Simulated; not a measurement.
# LaP5 (P2_1/m): from the first guess to the electronic structure, part 2 of 4

Task: find the zero-pressure cell of LaP5 (P2_1/m) and describe its electrons.

DFT r²SCAN, scalar-relativistic, plane waves, PAW (the target; the first runs use scalar-relativistic PBE). Earlier steps stand in the parts before.

## (4) Stepping to 21.740 Å³/atom, shape and atoms relaxed

Input file input.yaml:

```yaml
crystal:
  lattice:
    - [4.9685071019, 0.0, 0.0150003259]
    - [0.0, 9.7080931489, 0.0]
    - [-1.4822287332, 0.0, 5.403964313]
  atoms:
    - { symbol: La, position: [0.4559050732, 0.25, 0.1264183161] }
    - { symbol: La, position: [0.5440949268, 0.75, 0.8735816839] }
    - { symbol: P, position: [0.2067654661, 0.25, 0.5712881997] }
    - { symbol: P, position: [0.7932345339, 0.75, 0.4287118003] }
    - { symbol: P, position: [0.7975397391, 0.0415745326, 0.8905039058] }
    - { symbol: P, position: [0.2024602609, 0.5415745326, 0.1094960942] }
    - { symbol: P, position: [0.2024602609, 0.9584254674, 0.1094960942] }
    - { symbol: P, position: [0.7975397391, 0.4584254674, 0.8905039058] }
    - { symbol: P, position: [0.8825375358, 0.0899362492, 0.5397986636] }
    - { symbol: P, position: [0.1174624642, 0.5899362492, 0.4602013364] }
    - { symbol: P, position: [0.1174624642, 0.9100637508, 0.4602013364] }
    - { symbol: P, position: [0.8825375358, 0.4100637508, 0.5397986636] }
basis:
  ecutwfc: 500
  ecutrho_ratio: 4
kpoints:
  mp_grid: { grid: [6, 4, 6] }
hamiltonian:
  xc: r2scan
scf:
  occupations: { method: gaussian, width: 0.05 }
output:
  forces: true
  stress: true
  eigenvalues: true
relax:
  f_tol: 0.01
  max_steps: 40
  cell: { stress_tol: 0.1, fix: [volume] }
```

The run is started by

```sh
$ dft run input.yaml --threads 4 --pin off --max-ram 8192MiB --backend cpu --events-out ev --progress --plain --runs-dir out
```

Log, shortened:

```text
Warning: RAYON_NUM_THREADS=4 ignored (pool sized by the plan → 4); use --threads N
[...]
Pseudopotentials: kind: paw
Pseudopotential: La, paw, valence charge 11, recommended cutoff 500 eV (meta_gga), La.paw
Pseudopotential: P, paw, valence charge 5, recommended cutoff 500 eV (meta_gga), P.paw
Functional definition: r2SCAN
[...]
Crystal: 12 atoms, lattice volume = 260.875 Å³
[...]
    - { symbol: P, position: [0.20291222728155314, 0.9608746305486702, 0.10784451397033032] }
    - { symbol: P, position: [0.7970877727184468, 0.46087463054867045, 0.8921554860296697] }
    - { symbol: P, position: [0.8824484000879903, 0.08949667822666002, 0.5413250539145619] }
    - { symbol: P, position: [0.11755159991200967, 0.5894966782266599, 0.45867494608543785] }
    - { symbol: P, position: [0.11755159991200967, 0.9105033217733399, 0.45867494608543785] }
    - { symbol: P, position: [0.8824484000879903, 0.41050332177333987, 0.5413250539145619] }
```

Wall time 4.5 min (4 threads of Arm Neoverse V2, shared host); peak memory 1.7 GiB.

Step by step:

```
step  energy from step 1 (meV/atom)  largest force component (eV/Å)  pressure (GPa)  volume (Å³/atom)
   1                            0.0                           0.030           -0.05            21.740
   2                           -0.1                           0.022            0.08            21.740
   3                            0.0                           0.087            0.63            21.740
   4                           -0.3                           0.027            0.39            21.740
   5                           -0.3                           0.035            0.50            21.740
   6                           -0.3                           0.015            0.48            21.740
   7                           -0.3                           0.003            0.48            21.740
   8                           -0.3                           0.003            0.48            21.740
```

Step 1 is the start. Step 3 was tried and not accepted. Step 8 repeats the geometry before it on a plane-wave basis chosen anew for the final cell, which leaves the energy as it was.

In short: volume 21.740 Å³/atom, pressure 0.48 GPa, gap on the mesh 0.09 eV.

## (5) Next volume: 22.827 Å³/atom, shape and atoms relaxed

Input file input.yaml:

```yaml
crystal:
  lattice:
    - [5.0703255967, 0.0, 0.0450417305]
    - [0.0, 9.8494568314, 0.0]
    - [-1.4801341917, 0.0, 5.4718052173]
  atoms:
    - { symbol: La, position: [0.4642476996, 0.25, 0.1310605306] }
    - { symbol: La, position: [0.5357523004, 0.75, 0.8689394694] }
    - { symbol: P, position: [0.2042988049, 0.25, 0.5746254056] }
    - { symbol: P, position: [0.7957011951, 0.75, 0.4253745944] }
    - { symbol: P, position: [0.7970877727, 0.0391253695, 0.892155486] }
    - { symbol: P, position: [0.2029122273, 0.5391253695, 0.107844514] }
    - { symbol: P, position: [0.2029122273, 0.9608746305, 0.107844514] }
    - { symbol: P, position: [0.7970877727, 0.4608746305, 0.892155486] }
    - { symbol: P, position: [0.8824484001, 0.0894966782, 0.5413250539] }
    - { symbol: P, position: [0.1175515999, 0.5894966782, 0.4586749461] }
    - { symbol: P, position: [0.1175515999, 0.9105033218, 0.4586749461] }
    - { symbol: P, position: [0.8824484001, 0.4105033218, 0.5413250539] }
basis:
  ecutwfc: 500
  ecutrho_ratio: 4
kpoints:
  mp_grid: { grid: [6, 4, 6] }
hamiltonian:
  xc: r2scan
scf:
  occupations: { method: gaussian, width: 0.05 }
output:
  forces: true
  stress: true
  eigenvalues: true
relax:
  f_tol: 0.04
  max_steps: 40
  cell: { stress_tol: 0.4, fix: [volume] }
```

The run is started by

```sh
$ dft run input.yaml --threads 4 --pin off --max-ram 8192MiB --backend cpu --events-out ev --progress --plain --runs-dir out
```

Log:

```text
Warning: RAYON_NUM_THREADS=4 ignored (pool sized by the plan → 4); use --threads N
[... 5 set-up lines as earlier in the session ...]
  parameter k0 = 0.174
  parameter k1 = 0.065
  parameter a1 = 4.9479
  exchange = r2scan_x(k0 = k0, k1 = k1, a1 = a1)
  correlation = r2scan_c
Crystal: 12 atoms, lattice volume = 273.918 Å³
Basis set: ecut = 500 eV, 6935 PW (Γ), exchange–correlation on 160×288×180 points (64 copies of the dense FFT grid, shifted against one another)
Bands: 48, of which v1, the nominal top of the filled ones, is band 36 counted from 1 (35 counted from 0)
[... 1 set-up line as earlier in the session ...]
Space group: P21/m (ITA 11), of the structure as read, at distance tolerance 6.5e-5 Å
k-points: 60 of 144
[... 3 set-up lines as earlier in the session ...]
PAW frozen core: La, regenerated for the run's functional (the file was generated under x = pbe(κ = 0.804, μ = 0.2195149727645171), c = pbe(β = 0.06672455060314922))
PAW frozen core: P, regenerated for the run's functional (the file was generated under x = pbe(κ = 0.804, μ = 0.2195149727645171), c = pbe(β = 0.06672455060314922))
PAW one-centre angular grid: La, 974 points (default); XC on 160 Gauss nodes
PAW one-centre angular grid: P, 302 points (default); XC on 160 Gauss nodes
[... 2 set-up lines as earlier in the session ...]
Functional: x = r2scan, c = r2scan; τ floored in thin density (d = 2e-4 eV/Å³)
SCF iter   1: F=—  HF=-20129.045100 eV  |F-HF|=—  |Δ(HF+E_count)|=         —  Δρ=7.05e-3  dr2=1.62e-1  dr2_τ=7.37e-2  ethr=1.77e-3  ⟨swp⟩=11.8  Hψ=19170  notcnv=0  defer=4
preconditioner: auto → Resta (q_TF=auto, 2.184 Å⁻¹)  ε∞=4.4  [insulator: Δε(μ)=0.149 eV  Ē_g=10.096 eV  σ=0.050 eV  W_gap=0.97  n_scr=42 (ndim 8)  ℏωp=18.5 eV  f_vac=0.000  D(μ)=0.04/eV (n_scr^D=0)  ε∞_Penn≈4.4]
SCF iter   2: F=—  HF=-20129.184466 eV  |F-HF|=—  |Δ(HF+E_count)|=   1.39e-1  Δρ=3.58e-3  dr2=3.10e-2  dr2_τ=1.54e-3  ethr=2.25e-4  ⟨swp⟩=5.0  Hψ=6398  notcnv=0  defer=431
SCF iter   3: F=—  HF=-20129.187363 eV  |F-HF|=—  |Δ(HF+E_count)|=   2.90e-3  Δρ=9.77e-4  dr2=2.09e-3  dr2_τ=8.23e-5  ethr=4.31e-5  ⟨swp⟩=4.7  Hψ=5442  notcnv=0  defer=431
SCF iter   4: F=—  HF=-20129.188129 eV  |F-HF|=—  |Δ(HF+E_count)|=   7.66e-4  Δρ=2.69e-4  dr2=3.53e-4  dr2_τ=2.57e-5  ethr=2.90e-6  ⟨swp⟩=3.0  Hψ=5080  notcnv=0  defer=431
SCF iter   5: F=—  HF=-20129.188137 eV  |F-HF|=—  |Δ(HF+E_count)|=   8.04e-6  Δρ=5.90e-5  dr2=1.21e-5  dr2_τ=5.02e-7  ethr=4.91e-7  ⟨swp⟩=3.0  Hψ=5595  notcnv=0  defer=431
SCF iter   6: F=—  HF=-20129.188186 eV  |F-HF|=—  |Δ(HF+E_count)|=   4.84e-5  Δρ=1.16e-5  dr2=3.55e-7  dr2_τ=1.55e-8  ethr=1.69e-8  ⟨swp⟩=3.0  Hψ=5550  notcnv=0  defer=431
SCF iter   7: F=-20129.188186 eV  HF=-20129.188186 eV  |F-HF|=7.27e-9  |Δ(HF+E_count)|=   2.50e-7  Δρ=2.90e-6  dr2=3.69e-8  dr2_τ=2.03e-9  ethr=1.39e-10  ⟨swp⟩=21.9  Hψ=22523  notcnv=0
SCF 1 converged in 7 iterations: F = -20129.188186 eV  dr2 = 3.69e-8
relax step   1: F+E_penalty+E_count = -20129.18818606 eV  Δ(F+E_penalty+E_count) = +0.000e0 eV  max|allowed force component| = 3.553e-1 eV/Å  Δτ_max = 0.0000 Å  P = -3.359 GPa  Ω = 273.918 Å³  fix = [volume]  reactions: volume -3.359 GPa  (7 SCF iters, dr2 threshold 1.00e-7 eV, accepted)
Basis set: ecut = 500 eV, 6989 PW (Γ), exchange–correlation on 160×288×180 points (64 copies of the dense FFT grid, shifted against one another)
[... 2 set-up lines as earlier in the session ...]
iter 1 solved again at ethr=1.95e-5 eV; its pass at ethr=3.10e-3 eV (dr2=1.40e-2 eV) is discarded
SCF iter   1: F=—  HF=-20129.209653 eV  |F-HF|=—  |Δ(HF+E_count)|=         —  Δρ=2.51e-3  dr2=1.47e-2  dr2_τ=1.66e-2  ethr=1.95e-5  ⟨swp⟩=3.3  Hψ=21088  notcnv=0  defer=3
preconditioner: auto → Resta (q_TF=auto, 2.184 Å⁻¹)  ε∞=4.5  [insulator: Δε(μ)=0.105 eV  Ē_g=9.951 eV  σ=0.050 eV  W_gap=0.86  n_scr=42 (ndim 8)  ℏωp=18.5 eV  f_vac=0.000  D(μ)=0.12/eV (n_scr^D=0)  ε∞_Penn≈4.5]
SCF iter   2: F=—  HF=-20129.251435 eV  |F-HF|=—  |Δ(HF+E_count)|=   4.18e-2  Δρ=1.44e-3  dr2=4.19e-3  dr2_τ=9.24e-5  ethr=1.95e-5  ⟨swp⟩=2.8  Hψ=5878  notcnv=0  defer=3
SCF iter   3: F=—  HF=-20129.252184 eV  |F-HF|=—  |Δ(HF+E_count)|=   7.50e-4  Δρ=2.16e-4  dr2=1.27e-4  dr2_τ=7.35e-6  ethr=5.81e-6  ⟨swp⟩=2.9  Hψ=4881  notcnv=0  defer=1
SCF iter   4: F=—  HF=-20129.252370 eV  |F-HF|=—  |Δ(HF+E_count)|=   1.85e-4  Δρ=5.66e-5  dr2=9.51e-6  dr2_τ=3.19e-7  ethr=1.77e-7  ⟨swp⟩=2.0  Hψ=5015  notcnv=0  defer=1
SCF iter   5: F=-20129.252378 eV  HF=-20129.252378 eV  |F-HF|=1.35e-7  |Δ(HF+E_count)|=   8.23e-6  Δρ=1.42e-5  dr2=6.68e-7  dr2_τ=2.90e-8  ethr=1.67e-9  ⟨swp⟩=16.1  Hψ=19244  notcnv=0
SCF 2 converged in 5 iterations: F = -20129.252378 eV  dr2 = 6.68e-7
relax step   2: F+E_penalty+E_count = -20129.25237818 eV  Δ(F+E_penalty+E_count) = -6.419e-2 eV  max|allowed force component| = 1.834e-1 eV/Å  Δτ_max = 0.0374 Å  P = -2.386 GPa  Ω = 273.918 Å³  energy of the carried Pulay correction = -5.598e-18 eV  fix = [volume]  reactions: volume -2.386 GPa  (5 SCF iters, dr2 threshold 1.20e-6 eV, accepted)
Basis set: ecut = 500 eV, 6955 PW (Γ), exchange–correlation on 160×288×180 points (64 copies of the dense FFT grid, shifted against one another)
iter 1 solved again at ethr=1.54e-4 eV; its pass at ethr=3.10e-3 eV (dr2=1.11e-1 eV) is discarded
SCF iter   1: F=—  HF=-20129.047339 eV  |F-HF|=—  |Δ(HF+E_count)|=         —  Δρ=6.70e-3  dr2=1.13e-1  dr2_τ=1.34e-1  ethr=1.54e-4  ⟨swp⟩=2.9  Hψ=21580  notcnv=0  defer=1
preconditioner: auto → Resta (q_TF=auto, 2.184 Å⁻¹)  ε∞=4.4  [insulator: Δε(μ)=0.179 eV  Ē_g=9.979 eV  σ=0.050 eV  W_gap=0.99  n_scr=42 (ndim 8)  ℏωp=18.5 eV  f_vac=0.000  D(μ)=0.01/eV (n_scr^D=0)  ε∞_Penn≈4.4]
SCF iter   2: F=—  HF=-20129.273557 eV  |F-HF|=—  |Δ(HF+E_count)|=   2.26e-1  Δρ=3.71e-3  dr2=2.79e-2  dr2_τ=7.58e-4  ethr=1.54e-4  ⟨swp⟩=4.0  Hψ=6437  notcnv=0  defer=1
SCF iter   3: F=—  HF=-20129.275168 eV  |F-HF|=—  |Δ(HF+E_count)|=   1.61e-3  Δρ=5.96e-4  dr2=1.00e-3  dr2_τ=4.97e-5  ethr=3.87e-5  ⟨swp⟩=3.6  Hψ=5257  notcnv=0  defer=2
SCF iter   4: F=—  HF=-20129.275859 eV  |F-HF|=—  |Δ(HF+E_count)|=   6.91e-4  Δρ=1.48e-4  dr2=7.62e-5  dr2_τ=2.97e-6  ethr=1.39e-6  ⟨swp⟩=2.0  Hψ=4944  notcnv=0
SCF iter   5: F=—  HF=-20129.275914 eV  |F-HF|=—  |Δ(HF+E_count)|=   5.51e-5  Δρ=4.34e-5  dr2=6.88e-6  dr2_τ=3.18e-7  ethr=1.06e-7  ⟨swp⟩=2.0  Hψ=5041  notcnv=0
SCF iter   6: F=-20129.275915 eV  HF=-20129.275916 eV  |F-HF|=1.08e-7  |Δ(HF+E_count)|=   1.96e-6  Δρ=9.88e-6  dr2=4.80e-7  dr2_τ=2.72e-8  ethr=1.67e-9  ⟨swp⟩=15.4  Hψ=18827  notcnv=0
SCF 3 converged in 6 iterations: F = -20129.275915 eV  dr2 = 4.80e-7
relax step   3: F+E_penalty+E_count = -20129.27591541 eV  Δ(F+E_penalty+E_count) = -2.354e-2 eV  max|allowed force component| = 1.747e-1 eV/Å  Δτ_max = 0.1159 Å  P = -1.038 GPa  Ω = 273.918 Å³  energy of the carried Pulay correction = +1.567e-16 eV  fix = [volume]  reactions: volume -1.038 GPa  (6 SCF iters, dr2 threshold 1.20e-6 eV, accepted)
[... 8 lines left out ...]
relax step   4: F+E_penalty+E_count = -20129.28183309 eV  Δ(F+E_penalty+E_count) = -5.918e-3 eV  max|allowed force component| = 1.139e-1 eV/Å  Δτ_max = 0.0303 Å  P = -1.074 GPa  Ω = 273.918 Å³  energy of the carried Pulay correction = +1.791e-16 eV  fix = [volume]  reactions: volume -1.074 GPa  (5 SCF iters, dr2 threshold 1.20e-6 eV, accepted)
[... 9 lines left out ...]
relax step   5: F+E_penalty+E_count = -20129.28872493 eV  Δ(F+E_penalty+E_count) = -6.892e-3 eV  max|allowed force component| = 4.433e-2 eV/Å  Δτ_max = 0.0340 Å  P = -1.282 GPa  Ω = 273.918 Å³  energy of the carried Pulay correction = +8.956e-17 eV  fix = [volume]  reactions: volume -1.282 GPa  (5 SCF iters, dr2 threshold 8.11e-7 eV, accepted)
[... 9 lines left out ...]
relax step   6: F+E_penalty+E_count = -20129.28944869 eV  Δ(F+E_penalty+E_count) = -7.238e-4 eV  max|allowed force component| = 7.127e-3 eV/Å  Δτ_max = 0.0146 Å  P = -1.225 GPa  Ω = 273.918 Å³  energy of the carried Pulay correction = +1.008e-16 eV  fix = [volume]  reactions: volume -1.225 GPa  (5 SCF iters, dr2 threshold 1.23e-7 eV, accepted)
[... 1 set-up line as earlier in the session ...]
iter 1 solved again at ethr=7.67e-7 eV; its pass at ethr=3.10e-3 eV (dr2=5.52e-4 eV) is discarded
SCF iter   1: F=—  HF=-20129.289454 eV  |F-HF|=—  |Δ(HF+E_count)|=         —  Δρ=3.21e-5  dr2=4.11e-7  dr2_τ=9.83e-7  ethr=7.67e-7  ⟨swp⟩=4.8  Hψ=27893  notcnv=0
eigensolver tolerance schedule: the retry pair's looser diagonalisation over-reported the residual by 1343.28 of it (diagonalisation noise at 0.50 of the residual, at the tolerance the schedule requests for it); recorded, not acted on — ethr = c·dr2/N_el stays at c = 1.0e-1
preconditioner: auto → Resta (q_TF=auto, 2.184 Å⁻¹)  ε∞=4.5  [insulator: Δε(μ)=0.149 eV  Ē_g=9.956 eV  σ=0.050 eV  W_gap=0.96  n_scr=42 (ndim 8)  ℏωp=18.5 eV  f_vac=0.000  D(μ)=0.03/eV (n_scr^D=0)  ε∞_Penn≈4.5]
SCF iter   2: F=—  HF=-20129.289445 eV  |F-HF|=—  |Δ(HF+E_count)|=   8.10e-6  Δρ=1.71e-5  dr2=1.11e-7  dr2_τ=1.23e-7  ethr=5.71e-10  ⟨swp⟩=3.4  Hψ=6395  notcnv=0
SCF iter   3: F=-20129.289446 eV  HF=-20129.289446 eV  |F-HF|=3.86e-9  |Δ(HF+E_count)|=   7.83e-7  Δρ=1.35e-6  dr2=3.69e-9  dr2_τ=7.87e-10  ethr=1.07e-11  ⟨swp⟩=12.9  Hψ=19219  notcnv=0
SCF 7 converged in 3 iterations: F = -20129.289446 eV  dr2 = 3.69e-9
relax step   7: F+E_penalty+E_count = -20129.28944622 eV  Δ(F+E_penalty+E_count) = +2.477e-6 eV  max|allowed force component| = 7.101e-3 eV/Å  Δτ_max = 0.0000 Å  P = -1.226 GPa  Ω = 273.918 Å³  fix = [volume]  reactions: volume -1.226 GPa  stress off target by 4.76e-2 GPa on what of the cell is left free  SCF on the basis re-selected at this cell (its energy is not comparable with the rows above)  (3 SCF iters)
basis re-selected at this cell: Δ(F+E_penalty+E_count) = +2.477e-6 eV, ΔP = -0.000 GPa vs the last step (what re-selecting the basis moved, of the pressure what is left beyond the Pulay correction that the steps carried, after the strain that the cell walked since its last selection, with what the two solves' SCF thresholds leave and, on support functions, any second-order correction that the steps lacked; it is no measure of the basis error at this ecutwfc). This SCF's stress stands 4.76e-2 GPa from its target on what of the cell is left free (relax.cell.stress_tol is 4.00e-1 GPa) and its largest allowed force component is 7.10e-3 eV/Å (relax.f_tol is 4.00e-2 eV/Å): within both
SCF converged after 3 iterations
Free energy (F): -20129.289446 eV
Harris-Foulkes:  -20129.289446 eV  (|F-HF|=3.86e-9)
Internal energy: -20129.289403 eV  (E = F + TS)
E sigma→0 (E₀):  -20129.289425 eV
Entropy (-TS):   -0.000043 eV (-0.004 meV/atom)
Fermi energy:    7.858087 eV
--- Per-component energies (eV) ---
  E_band       = -117.501389
  E_kinetic    = 1082.712948
  E_local      = -1433.956412  (includes V_loc(G=0)·N_el)
  E_nonlocal   = 520.539890
  E_hartree    = 422.280285
  E_xc         = -848.838577
  E_vxc        = -972.267478  (∫ρ·V_xc dr)
  E_paw        = -16633.451430  (= ΣΔE_a)
  E_vpaw       = -204.855419  (= ΣTr[D̂ρ^β])
  E_aug_tail   = 0.000005  (compensation charges beyond the density's cutoff)
  E_vtau       = 45.764511  (kinetic-family band-sum trace: ∫τ·v_τ [+ j·A + Jᵃ·Aᵃ] dr)
  E_ewald      = -3237.804716
  E_core_change = -0.771397  (= ΣΔE_core)
  E_smearing   = -0.000043  (= −TS)
  E_closure    = 0.000000  (closes the sum)
  Σ components = -20129.289446   (vs F -20129.289446, Δ=0.00e0)
--- Forces (eV/Å), atoms counted from 1 ---
  atom   1  La    -0.00344759     0.00000000     0.00086767
  atom   2  La     0.00344759    -0.00000000    -0.00086767
  atom   3  P     -0.00278432    -0.00000000    -0.00394737
  atom   4  P      0.00278432     0.00000000     0.00394737
  atom   5  P      0.00011091    -0.00015345     0.00710115
  atom   6  P     -0.00011091    -0.00015345    -0.00710115
  atom   7  P     -0.00011091     0.00015345    -0.00710115
  atom   8  P      0.00011091     0.00015345     0.00710115
  atom   9  P      0.00104726     0.00308758     0.00302109
  atom  10  P     -0.00104726     0.00308758    -0.00302109
  atom  11  P     -0.00104726    -0.00308758    -0.00302109
  atom  12  P      0.00104726    -0.00308758     0.00302109
  max |Σ_I F_I| component: 1.73e-18 eV/Å
--- Stress (GPa, compression-positive) ---
       -1.264039       0.000000       0.009687
        0.000000      -1.178000      -0.000000
        0.009687      -0.000000      -1.234864
  P = ⅓ Tr σ = -1.2256 GPa (-12.256 kbar)
--- Band table (eV; the first three rows and the last of 60) ---
  k-point 0: bands = ["-26.0703", "-26.0684", "-9.4791", "-9.4531", "-9.4512", "-9.3342", "-9.3268", "-9.3204", "-7.4990", "-6.5649", "-5.5812", "-4.1054", "-3.6008", "-3.1014", "-2.5170", "-1.2511", "0.2596", "1.2456", "2.0093", "2.4106", "2.6666", "2.6827", "2.7265", "3.2688", "3.9601", "4.2781", "4.4782", "4.5225", "4.6579", "5.4377", "5.5879", "6.0120", "6.1297", "6.1367", "6.7370", "6.9514", "8.1505", "9.1926", "9.3964", "9.4661", "9.4895", "9.9140", "9.9564", "10.0057", "10.0592", "10.1094", "10.1704", "10.1854"]
  k-point 1: bands = ["-26.0701", "-26.0683", "-9.4710", "-9.4683", "-9.4620", "-9.3493", "-9.3340", "-9.3220", "-7.3876", "-6.4820", "-5.6197", "-4.2398", "-4.2391", "-2.4700", "-2.4329", "-1.1340", "0.0966", "0.8620", "2.1337", "2.3905", "2.6970", "2.8246", "2.9338", "3.6606", "3.6833", "4.3763", "4.4297", "4.5590", "4.6731", "5.5359", "5.7302", "6.0048", "6.0278", "6.2288", "6.6627", "6.9587", "8.4223", "8.8841", "9.0613", "9.5386", "9.6545", "9.9151", "9.9946", "10.0313", "10.0578", "10.0669", "10.1330", "10.1989"]
  k-point 2: bands = ["-26.0698", "-26.0680", "-9.5099", "-9.4912", "-9.4453", "-9.3654", "-9.3455", "-9.3266", "-7.1210", "-6.2421", "-5.7958", "-4.9764", "-4.4005", "-2.3166", "-1.7148", "-0.8253", "-0.3537", "0.2203", "2.1915", "2.2978", "2.9771", "3.2698", "3.4202", "3.5301", "4.1391", "4.1759", "4.5207", "4.6558", "4.6652", "5.4754", "5.6874", "6.0335", "6.0739", "6.5265", "6.7984", "6.8034", "8.2446", "8.7356", "9.0164", "9.4967", "9.7257", "9.7638", "9.9354", "9.9579", "10.0379", "10.0682", "10.0876", "10.1668"]
  k-point 59: bands = ["-26.0678", "-26.0678", "-9.4823", "-9.4823", "-9.4020", "-9.4020", "-9.3464", "-9.3464", "-6.6994", "-6.6994", "-5.4942", "-5.4942", "-3.5212", "-3.5212", "-1.2778", "-1.2778", "-0.4392", "-0.4392", "2.6644", "2.6644", "2.7165", "2.7165", "3.3951", "3.3951", "4.3125", "4.3125", "5.0824", "5.0824", "5.4415", "5.4415", "5.8608", "5.8608", "6.3805", "6.3805", "7.1094", "7.1094", "9.6717", "9.6717", "9.7529", "9.7529", "9.8940", "9.8940", "9.9781", "9.9781", "10.0698", "10.0698", "10.1228", "10.1228"]
--- Relaxed structure (6 steps of the walk, 6 accepted, 1 SCFs on fresh bases) ---
  F+E_penalty+E_count = -20129.28944622 eV   max|allowed force component| = 7.101e-3 eV/Å   (the final SCF, on the basis selected at the relaxed cell)
  cell:  # Å, volume = 273.9183 Å³
    - [5.173547613201922, 0.0, 0.17209603292174008]
    - [0.0, 9.720900177390313, 0.0]
    - [-1.3725227002876021, 0.0, 5.400952244713401]
  atoms:
    - { symbol: La, position: [0.487240308059254, 0.25000000000000006, 0.14511142721930068] }
    - { symbol: La, position: [0.512759691940746, 0.7500000000000002, 0.8548885727806993] }
    - { symbol: P, position: [0.19528430948137052, 0.25000000000000006, 0.5885339082884424] }
    - { symbol: P, position: [0.8047156905186295, 0.7500000000000002, 0.4114660917115576] }
    - { symbol: P, position: [0.8010565738585423, 0.031668655897525155, 0.8986032689795264] }
    - { symbol: P, position: [0.19894342614145763, 0.5316686558975254, 0.10139673102047382] }
    - { symbol: P, position: [0.19894342614145763, 0.968331344102475, 0.10139673102047382] }
    - { symbol: P, position: [0.8010565738585423, 0.46833134410247484, 0.8986032689795264] }
    - { symbol: P, position: [0.8862053013806793, 0.08868590795292129, 0.5485225686612576] }
    - { symbol: P, position: [0.11379469861932077, 0.5886859079529214, 0.45147743133874235] }
    - { symbol: P, position: [0.11379469861932079, 0.9113140920470792, 0.45147743133874235] }
    - { symbol: P, position: [0.8862053013806793, 0.41131409204707875, 0.5485225686612576] }
```

Run time: 3.9 min. Hardware: 4 threads of Arm Neoverse V2, shared host; peak memory 1.7 GiB.

Step by step:

```
step  energy from step 1 (meV/atom)  largest force component (eV/Å)  pressure (GPa)  volume (Å³/atom)
   1                            0.0                           0.355           -3.36            22.827
   2                           -5.3                           0.183           -2.39            22.827
   3                           -7.3                           0.175           -1.04            22.827
   4                           -7.8                           0.114           -1.07            22.827
   5                           -8.4                           0.044           -1.28            22.827
   6                           -8.4                           0.007           -1.23            22.827
   7                           -8.4                           0.007           -1.23            22.827
```

Step 1 is the start. Step 7 repeats the geometry before it on a plane-wave basis chosen anew for the final cell, which leaves the energy as it was. The run keeps the 4 symmetry operations that it found, so it can't reach a distortion that breaks them.

Read off: volume 22.827 Å³/atom, pressure -1.23 GPa, mesh gap 0.15 eV.

(Continued in part 3 of 4.)
